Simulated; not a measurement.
# CH5FInNO: single points with varied inputs, part 2 of 2

Gaussian basis; the settings change from run to run. Earlier steps stand in the parts before.

### Step 6. CAM-B3LYP/def2-mTZVPP

Options: D4 dispersion, high accuracy.

in.yaml reads:

```yaml
crystal:
  periodic: [false, false, false]
  atoms:
    - {symbol: C, position_ang: [-1.144023, 1.263941, 1.243234]}
    - {symbol: O, position_ang: [-0.589063, -0.010831, 1.006249]}
    - {symbol: In, position_ang: [0.427721, -0.403475, -0.624302]}
    - {symbol: N, position_ang: [1.254324, -2.112145, -1.256228]}
    - {symbol: F, position_ang: [0.376722, 1.111040, -1.861618]}
    - {symbol: H, position_ang: [-1.271694, 1.861793, 0.333730]}
    - {symbol: H, position_ang: [-0.516295, 1.836365, 1.936927]}
    - {symbol: H, position_ang: [-2.128819, 1.136071, 1.705454]}
    - {symbol: H, position_ang: [1.622244, -2.704249, -0.523998]}
    - {symbol: H, position_ang: [1.968883, -1.978519, -1.959457]}
basis:
  gaussian: {orbitals: def2-mTZVPP}
hamiltonian: {xc: {name: CAM-B3LYP}, dispersion: d4}
accuracy: high
```

Started as:

```bash
$ dft run in.yaml --threads 2 --pin off --events-out ev --progress --plain --max-ram 22528MiB --backend cpu
```

The log of the run:

```text
Functional definition: CAM-B3LYP
  name "CAM-B3LYP"
  cite "Yanai, Tew & Handy, Chem. Phys. Lett. 393, 51 (2004) doi:10.1016/j.cplett.2004.06.011"
  cite "Iikura, Tsuneda, Yanai & Hirao, J. Chem. Phys. 115, 3540 (2001) doi:10.1063/1.1383587"
  cite "Becke, Phys. Rev. A 38, 3098 (1988) doi:10.1103/PhysRevA.38.3098"
  cite "Lee, Yang & Parr, Phys. Rev. B 37, 785 (1988) doi:10.1103/PhysRevB.37.785"
  cite "Vosko, Wilk & Nusair, Can. J. Phys. 58, 1200 (1980) doi:10.1139/p80-159"
  parameter alpha = 0.19
  parameter beta = 0.46
  parameter omega = 0.33/bohr
  parameter ac = 0.81
  # Exact exchange under (alpha + beta erf(omega r))/r, Becke's under what is left of 1/r.
  exchange = (1 - alpha - beta)*b88_x + beta*b88_x_sr(omega) + alpha*exact_x + beta*exact_x_lr(omega)
  correlation = (1 - ac)*vwn5_c + ac*lyp_c
3248 factors; integrals over basis functions are off by at most 2.8e-8 eV
598 factors; integrals over basis functions are off by at most 2.0e-9 eV
mean field evaluation 1: about -12535.0797 eV, gradient 8.3e1 eV
mean field evaluation 2: about -12520.8991 eV, gradient 1.2e2 eV
mean field evaluation 4: about -12546.8897 eV, gradient 6.8e0 eV
mean field evaluation 8: about -12547.1063 eV, gradient 2.2e-1 eV
mean field evaluation 16: about -12547.1064 eV, gradient 1.9e-4 eV
mean field -12547.10642531 eV, -461.0976563959 hartree, gradient 9.8e-8 eV, S^2 0.000000; 0 other end points of the search recorded, 0 dependent functions left out
reference -12547.10644921 eV, -461.0976572742 hartree; 28, 28 occupied and 124, 124 virtual orbitals, 3248 factors
Total energy: -12547.25233562 eV, -461.1030185011 hartree
```

Run time: 8.5 s. Hardware: 2 threads of AMD EPYC 7R13, shared host; peak memory 0.93 GiB.

### Step 7. PBE0-DH/def2-TZVPP

Set apart from the defaults: charge -1, multiplicity 2.

in.yaml: that of step 6 with these lines changed.

```diff
@@ -14,4 +14,5 @@
 basis:
-  gaussian: {orbitals: def2-mTZVPP}
-hamiltonian: {xc: {name: CAM-B3LYP}, dispersion: d4}
-accuracy: high
+  gaussian: {orbitals: def2-TZVPP}
+total_charge: -1
+magnetization: {spin_polarized: true, initial_magnetization: 1}
+hamiltonian: {xc: {name: PBE0-DH}}
```

Same command.

The log of the run:

```text
Functional definition: PBE0-DH
  name "PBE0-DH"
  cite "Brémond & Adamo, J. Chem. Phys. 135, 024106 (2011) doi:10.1063/1.3604569"
  cite "Perdew, Burke & Ernzerhof, Phys. Rev. Lett. 77, 3865 (1996) doi:10.1103/PhysRevLett.77.3865"
  parameter a = 1/2
  parameter c = 1/8
  exchange = (1 - a)*pbe_x + a*exact_x
  correlation = (1 - c)*pbe_c + c*(mp2_os + mp2_ss)
1659 factors; integrals over basis functions are off by at most 1.0e-3 eV
mean field evaluation 1: about -12530.5618 eV, gradient 3.6e1 eV
mean field evaluation 2: about -12530.6316 eV, gradient 3.6e1 eV
mean field evaluation 4: about -12535.6055 eV, gradient 3.5e0 eV
mean field evaluation 8: about -12535.6873 eV, gradient 5.6e-1 eV
mean field evaluation 16: about -12535.7102 eV, gradient 4.3e-2 eV
mean field evaluation 32: about -12535.7103 eV, gradient 9.3e-6 eV
mean field -12535.71028983 eV, -460.6788561417 hartree, gradient 9.5e-6 eV, S^2 0.755016; 2 other end points of the search recorded, 0 dependent functions left out
8 core orbitals not correlated: weight in the atoms' cores, before any rotation towards them, 1.000 or more for the frozen orbitals, at most 0.000 for the correlated occupied ones
reference -12535.71032715 eV, -460.6788575132 hartree; 21, 20 occupied and 215, 216 virtual orbitals, 1659 factors
second order -39.51127227 eV of doubles, -0.00000000 eV of singles
Total energy: -12540.64923619 eV, -460.8603590725 hartree
```

Run time: 17 s. Hardware: 2 threads of AMD EPYC 7R13, shared host; peak memory 0.88 GiB.

⟨S²⟩ 0.755.

### Step 8. PBEsol/def2-mTZVP

Set apart from the defaults: D3(BJ) dispersion.

in.yaml: that of step 7 with these lines changed.

```diff
@@ -14,5 +14,4 @@
 basis:
-  gaussian: {orbitals: def2-TZVPP}
-total_charge: -1
-magnetization: {spin_polarized: true, initial_magnetization: 1}
-hamiltonian: {xc: {name: PBE0-DH}}
+  gaussian: {orbitals: def2-mTZVP}
+hamiltonian: {xc: {name: PBEsol}, dispersion: d3bj}
+output: {forces: true}
```

Same command.

The log of the run:

```text
Functional definition: PBEsol
  name "PBEsol"
  cite "Perdew et al., Phys. Rev. Lett. 100, 136406 (2008) doi:10.1103/PhysRevLett.100.136406"
  cite "Perdew, Burke & Ernzerhof, Phys. Rev. Lett. 77, 3865 (1996) doi:10.1103/PhysRevLett.77.3865"
  parent pbesol
  exchange = pbesol_x
  correlation = pbesol_c
1201 factors; their error is unknown
mean field evaluation 1: about -12488.8118 eV, gradient 1.1e2 eV
mean field evaluation 2: about -12381.3344 eV, gradient 2.3e2 eV
mean field evaluation 4: about -12507.6930 eV, gradient 4.2e1 eV
mean field evaluation 8: about -12510.6601 eV, gradient 7.0e-1 eV
mean field evaluation 16: about -12510.6166 eV, gradient 5.4e-4 eV
mean field -12510.61661540 eV, -459.7566806153 hartree, gradient 5.4e-5 eV, S^2 0.000000; 0 other end points of the search recorded, 0 dependent functions left out
the calculation of the forces begins
reference -12510.61668326 eV, -459.7566831093 hartree; 28, 28 occupied and 104, 104 virtual orbitals, 1201 factors
Total energy: -12510.68436849 eV, -459.7591704954 hartree
Atom 0 at    -1.144023     1.263941     1.243234 Å, force     0.081021     0.018102    -0.103128 eV/Å
Atom 1 at    -0.589063    -0.010831     1.006249 Å, force    -0.147101    -0.340762     0.382557 eV/Å
Atom 2 at     0.427721    -0.403475    -0.624302 Å, force     0.207106    -0.225876     0.079556 eV/Å
Atom 3 at     1.254324    -2.112145    -1.256228 Å, force    -0.508290    -0.034659    -0.120139 eV/Å
Atom 4 at     0.376722     1.111040    -1.861618 Å, force    -0.032200     0.435874    -0.370300 eV/Å
Atom 5 at    -1.271694     1.861793     0.333730 Å, force    -0.058703     0.211871    -0.269360 eV/Å
Atom 6 at    -0.516295     1.836365     1.936927 Å, force     0.192321     0.200330     0.221989 eV/Å
Atom 7 at    -2.128819     1.136071     1.705454 Å, force    -0.319221    -0.053344     0.146968 eV/Å
Atom 8 at     1.622244    -2.704249    -0.523998 Å, force     0.195751    -0.321629     0.430657 eV/Å
Atom 9 at     1.968883    -1.978519    -1.959457 Å, force     0.389316     0.110095    -0.398800 eV/Å
Dipole moment:     0.327530    -0.334800     0.226855 e Å
```

Wall time 2 s (2 threads of AMD EPYC 7R13, shared host).

Largest force 0.573 eV/Å, dipole 2.50 D.

### Step 9. r2SCAN0/def2-mTZVP

This run has charge +1, multiplicity 2, coordinates scaled by 1.12, D3(BJ) dispersion, relativity set to none.

in.yaml reads:

```yaml
crystal:
  periodic: [false, false, false]
  atoms:
    - {symbol: C, position_ang: [-1.281305, 1.415614, 1.392422]}
    - {symbol: O, position_ang: [-0.659751, -0.012131, 1.126999]}
    - {symbol: In, position_ang: [0.479047, -0.451892, -0.699218]}
    - {symbol: N, position_ang: [1.404843, -2.365603, -1.406976]}
    - {symbol: F, position_ang: [0.421929, 1.244365, -2.085013]}
    - {symbol: H, position_ang: [-1.424297, 2.085208, 0.373777]}
    - {symbol: H, position_ang: [-0.578251, 2.056729, 2.169359]}
    - {symbol: H, position_ang: [-2.384278, 1.272399, 1.910108]}
    - {symbol: H, position_ang: [1.816913, -3.028758, -0.586878]}
    - {symbol: H, position_ang: [2.205149, -2.215941, -2.194592]}
basis:
  gaussian: {orbitals: def2-mTZVP}
total_charge: 1
magnetization: {spin_polarized: true, initial_magnetization: 1}
hamiltonian: {xc: {name: r2SCAN0}, dispersion: d3bj, pseudopotentials: {relativity: none}}
output: {forces: true}
```

Same command.

The log of the run:

```text
Warning: the engine holds no damping parameters fitted to this dispersion correction and functional, so the run takes those fitted to r2scan0 beside the three-body term, which d3bj leaves out (hamiltonian.dispersion, under Limitations)
Functional definition: r2SCAN0
  name "r2SCAN0"
  cite "Bursch, Neugebauer, Ehlert & Grimme, J. Chem. Phys. 156, 134105 (2022) doi:10.1063/5.0086040"
  cite "Furness, Kaplan, Ning, Perdew & Sun, J. Phys. Chem. Lett. 11, 8208 (2020) doi:10.1021/acs.jpclett.0c02405"
  cite "Furness, Kaplan, Ning, Perdew & Sun, J. Phys. Chem. Lett. 11, 9248 (2020) doi:10.1021/acs.jpclett.0c03077"
  parent r2scan
  parameter a = 0.25
  parameter k0 = 0.174
  parameter k1 = 0.065
  parameter a1 = 4.9479
  exchange = (1 - a)*r2scan_x(k0 = k0, k1 = k1, a1 = a1) + a*exact_x
  correlation = r2scan_c
1304 factors; integrals over basis functions are off by at most 1.1e-3 eV
mean field evaluation 1: about -12512.7701 eV, gradient 7.3e1 eV
mean field evaluation 2: about -12294.5458 eV, gradient 1.9e2 eV
mean field evaluation 4: about -12519.0600 eV, gradient 5.5e1 eV
mean field evaluation 8: about -12533.6469 eV, gradient 2.8e0 eV
mean field evaluation 16: about -12533.8066 eV, gradient 1.9e-1 eV
mean field evaluation 32: about -12533.8111 eV, gradient 7.9e-4 eV
mean field evaluation 64: about -12533.7125 eV, gradient 4.0e0 eV
mean field -12533.81112056 eV, -460.6090629582 hartree, gradient 1.3e-6 eV, S^2 1.022638; 6 other end points of the search recorded, 0 dependent functions left out
the calculation of the forces begins
reference -12533.81113717 eV, -460.6090635685 hartree; 28, 27 occupied and 104, 105 virtual orbitals, 1304 factors
Total energy: -12533.86094321 eV, -460.6108939071 hartree
Atom 0 at    -1.281305     1.415614     1.392422 Å, force     0.066759     1.061980    -0.244840 eV/Å
Atom 1 at    -0.659751    -0.012131     1.126999 Å, force    -1.165569     3.042174    -0.193433 eV/Å
Atom 2 at     0.479047    -0.451892    -0.699218 Å, force     0.052671     1.878563    -1.624068 eV/Å
Atom 3 at     1.404843    -2.365603    -1.406976 Å, force     2.727054    -0.220217     0.737989 eV/Å
Atom 4 at     0.421929     1.244365    -2.085013 Å, force    -0.033631    -2.644987     2.153716 eV/Å
Atom 5 at    -1.424297     2.085208     0.373777 Å, force     0.497674    -2.224176     2.591109 eV/Å
Atom 6 at    -0.578251     2.056729     2.169359 Å, force    -1.727102    -2.171707    -1.973229 eV/Å
Atom 7 at    -2.384278     1.272399     1.910108 Å, force     3.014950    -0.184269    -1.308237 eV/Å
Atom 8 at     1.816913    -3.028758    -0.586878 Å, force    -1.120543     1.967293    -2.663470 eV/Å
Atom 9 at     2.205149    -2.215941    -2.194592 Å, force    -2.312261    -0.504654     2.524464 eV/Å
Dipole moment:     0.165846    -0.777683     0.701547 e Å
```

Wall time 38 s (2 threads of AMD EPYC 7R13, shared host); peak memory 0.58 GiB.

Largest force 3.496 eV/Å, ⟨S²⟩ 1.023. The spin excess of 0.27 shows a contaminated determinant.

### Step 10. The runs in one table

```tsv
level	charge	multiplicity	geometry	functions	energy (eV)	time
SVWN5/x2c-TZVPPall	0	1	relaxed	254	-167200.630	3 s
wB97M-V/ANO-RCC-VTZP	-1	2	relaxed	258	-167396.189	75 s
B2PLYP/def2-TZVPD	0	1	relaxed	255	-12539.929	11 s
B3LYP5/def2-TZVPP	0	1	relaxed	244	-12546.863	25 s
CAM-B3LYP/def2-mTZVPP	0	1	relaxed	152	-12547.252	8.5 s
PBE0-DH/def2-TZVPP	-1	2	relaxed	244	-12540.649	17 s
PBEsol/def2-mTZVP	0	1	relaxed	132	-12510.684	2 s
r2SCAN0/def2-mTZVP	1	2	scaled	132	-12533.861	38 s
```

### Step 11. Outcome

What follows sums up all 2 parts.

| quantity | value |
| --- | --- |
| runs | 8 |
| quickest | PBEsol/def2-mTZVP, 2 s |
| slowest | wB97M-V/ANO-RCC-VTZP, 75 s |
| spread of total energies, same state and geometry | 154689.9 eV |
| dipole, same state and geometry | 2.39 to 2.50 D |

In words: Run time spans a factor of 37, from PBEsol/def2-mTZVP to wB97M-V/ANO-RCC-VTZP. The jobs differ in tasks and options as well as level. Total energies at one charge and spin differ by 154690 eV between levels, so only differences within one level mean anything. Some of these runs are scalar-relativistic and others not, which shifts the totals of all-electron atoms past neon by eV; core potentials, where a basis has them, take the core out of the total altogether. At the PBE0-D4/def2-TZVP geometry and in the same state, runs without warnings or point charges leave forces up to 0.65 eV/Å (SVWN5/x2c-TZVPPall). At that geometry and state the dipole changes by 5 % between the lowest and highest value.
